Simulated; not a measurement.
**NbRh: how the settings move a single-point run**

Question: which choices in the input matter for NbRh?

Computed with an electronic-structure code (reference: DFT, PBE, PAW with the program's default frozen-core files, fully relativistic files with spin-orbit coupling, unless a step's input says otherwise).

### Step 1. The structure to begin with

It takes space group P4/mmm (No. 123, tetragonal). Conventional cell: a = 2.842 Å, b = 2.842 Å, c = 3.809 Å, α = 90.00°, β = 90.00°, γ = 90.00°. Around Nb (site symmetry 4/mmm) lie 8 Rh at 2.77 Å and 4 Nb at 2.84 Å. Rh (site symmetry 4/mmm) has 8 Nb at 2.77 Å and 4 Rh at 2.84 Å as nearest neighbours.

Structure file:

```cif
data_structure
_symmetry_space_group_name_H-M 'P 1'
_symmetry_Int_Tables_number 1
_cell_length_a 2.8420
_cell_length_b 2.8420
_cell_length_c 3.8090
_cell_angle_alpha 90.000
_cell_angle_beta 90.000
_cell_angle_gamma 90.000
_cell_volume 30.77
loop_
_atom_site_label
_atom_site_type_symbol
_atom_site_fract_x
_atom_site_fract_y
_atom_site_fract_z
_atom_site_occupancy
Nb1 Nb 0.00000 0.00000 0.00000 1
Rh1 Rh 0.50000 0.50000 0.50000 1
```

### Step 2. Baseline

The input, input.yaml:

```yaml
crystal:
  lattice:
    - [2.842, 0.0, 0.0]
    - [0.0, 2.842, 0.0]
    - [0.0, 0.0, 3.809]
  atoms:
    - { symbol: Nb, position: [0.0, 0.0, 0.0] }
    - { symbol: Rh, position: [0.5, 0.5, 0.5] }
kpoints:
  mp_grid: { grid: [14, 14, 11] }
  band_path:
    path:
      - [0.0, 0.0, 0.0]
      - [0.0, 0.5, 0.0]
      - [0.5, 0.5, 0.0]
      - [0.0, 0.0, 0.0]
      - [0.0, 0.0, 0.5]
      - [0.0, 0.5, 0.5]
      - [0.5, 0.5, 0.5]
      - [0.0, 0.0, 0.5]
      - [0.0, 0.5, 0.0]
    npoints: 5
scf:
  occupations: { method: fermi_dirac, width: 0.05 }
hamiltonian:
  xc: pbe
  pseudopotentials: { kind: paw_fr }
output:
  forces: true
  stress: true
  eigenvalues: true
  efg: { contact_densities: true }
magnetization:
  noncollinear: true
  spin_orbit: true
```

On the command line:

```console
dft run input.yaml --threads 1 --pin off --max-ram 2048MiB --backend cpu --events-out ev --progress --plain --runs-dir out
```

The main lines of its log:

```text
[...]
Basis set: ecut = 420 eV, 617 PW (Γ), exchange–correlation on 40×40×54 points (8 copies of the dense FFT grid, shifted against one another)
[...]
Magnetic group: BNS 123.340 (UNI 1000), of the structure as read, at distance tolerance 3.1e-5 Å
k-points: 216 of 2156
[...]
SCF iter   1: F=—  HF=-10961.682366 eV  |F-HF|=—  |Δ(HF+E_count)|=         —  Δρ=2.22e-1  dr2=2.34e1  dr2_m=0.00e0 (ungated)  ethr=3.10e-3  |M|=0.00e0 ∫|m|=0.00e0 μB  |m|>n=0.0e0 m-floor=0.0e0 τ_xc=0.0e0  β_m=0.30  ⟨swp⟩=7.3  Hψ=19020  notcnv=0  defer=8
preconditioner: auto → none  [metal: Δε(μ)=0.030 eV  Ē_g=5.153 eV  σ=0.050 eV  W_gap=0.15  n_scr=6 (ndim 8)  ℏωp=25.0 eV  f_vac=0.000  D(μ)=1.96/eV (n_scr^D=20)  sad-step TF]
SCF iter   2: F=—  HF=-10959.063881 eV  |F-HF|=—  |Δ(HF+E_count)|=    2.62e0  Δρ=6.25e-2  dr2=1.04e0  dr2_m=0.00e0 (ungated)  ethr=3.10e-3  |M|=0.00e0 ∫|m|=0.00e0 μB  |m|>n=0.0e0 m-floor=0.0e0 τ_xc=0.0e0  β_m=0.32  ⟨swp⟩=2.4  Hψ=8597  notcnv=0  defer=354
[...]
SCF iter   8: F=—  HF=-10958.810804 eV  |F-HF|=—  |Δ(HF+E_count)|=   1.86e-6  Δρ=1.33e-5  dr2=2.45e-8  dr2_m=0.00e0 (ungated)  ethr=3.33e-10  |M|=0.00e0 ∫|m|=0.00e0 μB  |m|>n=0.0e0 m-floor=0.0e0 τ_xc=0.0e0  β_m=0.71  ⟨swp⟩=7.8  Hψ=20076  notcnv=0
SCF iter   9: F=-10958.810804 eV  HF=-10958.810804 eV  |F-HF|=3.09e-11  |Δ(HF+E_count)|=   3.11e-9  Δρ=1.83e-6  dr2=3.93e-10  dr2_m=0.00e0 (ungated)  ethr=8.17e-11  |M|=0.00e0 ∫|m|=0.00e0 μB  |m|>n=0.0e0 m-floor=0.0e0 τ_xc=0.0e0  ⟨swp⟩=1.2  Hψ=12415  notcnv=0
[...]
SCF converged after 9 iterations
Magnetization: |M| = 0.0000 μB,  M = (+0.0000, +0.0000, +0.0000) μB
[...]
Free energy (F): -10958.810804 eV
[...]
E sigma→0 (E₀):  -10958.803699 eV
[...]
Fermi energy:    20.682788 eV
[...]
  P = ⅓ Tr σ = 7.6517 GPa (76.517 kbar)
[...]
```

Wall time 69 s (1 thread of Arm Neoverse V1, shared host); peak memory 0.77 GiB.

### Step 3. Variant: n_extra_bands 8, xc pbesol

Changes to input.yaml since step 2:

```diff
@@ -24,4 +24,5 @@
   occupations: { method: fermi_dirac, width: 0.05 }
+  n_extra_bands: 8
 hamiltonian:
-  xc: pbe
+  xc: pbesol
   pseudopotentials: { kind: paw_fr }
```

On the command line:

```console
dft run input.yaml --threads 1 --pin off --max-ram 2048MiB --backend cpu --events-out ev --progress --plain --runs-dir out
```

Output, shortened:

```text
scf.n_extra_bands = 8 over 30 filled bands (N_el = 30.0): the run solves 38 bands
[...]
Pseudopotentials: kind: paw_fr
Pseudopotential: Nb, paw_fr, valence charge 13, recommended cutoff 420 eV (normal)#standard-fr
Pseudopotential: Rh, paw_fr, valence charge 17, recommended cutoff 420 eV (normal)#standard-fr
Functional definition: PBEsol
[...]
non-collinear run that drives no moment, with spin-orbit: no starting moment large enough to seed its density (crystal.atoms[].spin), no starting occupations that ask for one, no magnetisation constraint and no magnetic field, so the semilocal B_xc is pinned to zero
Crystal: 2 atoms, lattice volume = 30.765 Å³
Basis set: ecut = 420 eV, 617 PW (Γ), exchange–correlation on 40×40×54 points (8 copies of the dense FFT grid, shifted against one another)
Bands: 38, of which v1, the nominal top of the filled ones, is band 30 counted from 1 (29 counted from 0)
Symmetry: 16 space group operations + 16 with time reversal
Magnetic group: BNS 123.340 (UNI 1000), of the structure as read, at distance tolerance 3.1e-5 Å
k-points: 216 of 2156
Projection manifold: j_resolved (fully-relativistic pseudo-atomic orbitals)
[...]
SCF iter   1: F=—  HF=-10841.039911 eV  |F-HF|=—  |Δ(HF+E_count)|=         —  Δρ=2.32e-1  dr2=2.53e1  dr2_m=0.00e0 (ungated)  ethr=3.10e-3  |M|=0.00e0 ∫|m|=0.00e0 μB  |m|>n=0.0e0 m-floor=0.0e0 τ_xc=0.0e0  β_m=0.30  ⟨swp⟩=7.3  Hψ=19078  notcnv=0  defer=10
[...]
SCF iter   9: F=-10837.812729 eV  HF=-10837.812729 eV  |F-HF|=6.13e-10  |Δ(HF+E_count)|=   3.15e-9  Δρ=2.24e-6  dr2=1.10e-9  dr2_m=0.00e0 (ungated)  ethr=9.87e-11  |M|=0.00e0 ∫|m|=0.00e0 μB  |m|>n=0.0e0 m-floor=0.0e0 τ_xc=0.0e0  ⟨swp⟩=1.1  Hψ=12256  notcnv=0
[...]
NSCF: frozen V_eff on 41 k-points
SCF converged after 9 iterations
Magnetization: |M| = 0.0000 μB,  M = (+0.0000, +0.0000, +0.0000) μB
Absolute magnetization: 0.0000 μB (∫|m|)
  site 0: m = (+0.0000, +0.0000, +0.0000) μB, |m| = 0.0000 μB  (R = 1.14 Å)
  site 1: m = (+0.0000, +0.0000, +0.0000) μB, |m| = 0.0000 μB  (R = 1.14 Å)
Free energy (F): -10837.812729 eV
[...]
E sigma→0 (E₀):  -10837.805629 eV
Entropy (-TS):   -0.014201 eV (-7.101 meV/atom)
Fermi energy:    20.527140 eV
[...]
--- Forces (eV/Å), atoms counted from 1 ---
  atom   1  Nb    -0.00000000     0.00000000     0.00000000
  atom   2  Rh     0.00000000     0.00000000     0.00000000
[...]
--- Stress (GPa, compression-positive) ---
       -1.256696       0.000000       0.000000
        0.000000      -1.256696       0.000000
        0.000000       0.000000       0.574608
  P = ⅓ Tr σ = -0.6463 GPa (-6.463 kbar)
--- PAW observables at the nuclei: V_zz in 10²¹ V/m², potentials from the cell's mean, atoms counted from 1 ---
  atom   1  Nb V_zz =    -1.496057   η = 0.0000   by run symmetry: allowed
            electrostatic potential = -6149.528800 V   contact ρ = 540873.124256 e/Å³
  atom   2  Rh V_zz =    +3.062273   η = 0.0000   by run symmetry: allowed
            electrostatic potential = -7031.738402 V   contact ρ = 790260.690645 e/Å³
--- Band table (eV; the first three rows and the last of 216) ---
[...]
```

It took 70 s on 1 thread of Arm Neoverse V1, shared host; peak memory 0.78 GiB.

Total energies don't compare across a change of functional; the pressure goes from 7.7 to -0.6 GPa. At this fixed cell a lower pressure means that this functional prefers a smaller volume than the reference.

### Step 4. Side by side

```
                          run     ending   energy change  pressure (GPa)  gap (eV)  force (eV/Å)  cycles  time
                    reference  converged               -             7.7      0.00          0.00       9  69 s
1: n_extra_bands 8, xc pbesol  converged  not comparable            -0.6      0.00          0.00       9  70 s
```

Residual by cycle in the longest SCF loop of each run; runs are numbered as in the table. The quantity is the density residual dr2, in eV.

```
cycle  reference   run 1
    1       23.4    25.3
    2       1.04    1.17
    3      0.267   0.291
    4     0.0532  0.0566
    5    0.00904  0.0108
    6     1.4e-4  2.4e-4
    7     1.0e-5  1.5e-5
    8     2.5e-8  3.0e-8
    9    3.9e-10  1.1e-9
```

After a change of functional the difference of the totals has no physical meaning; the pressure goes from 7.7 to -0.6 GPa. At this fixed cell a lower pressure means that this functional prefers a smaller volume than the reference.
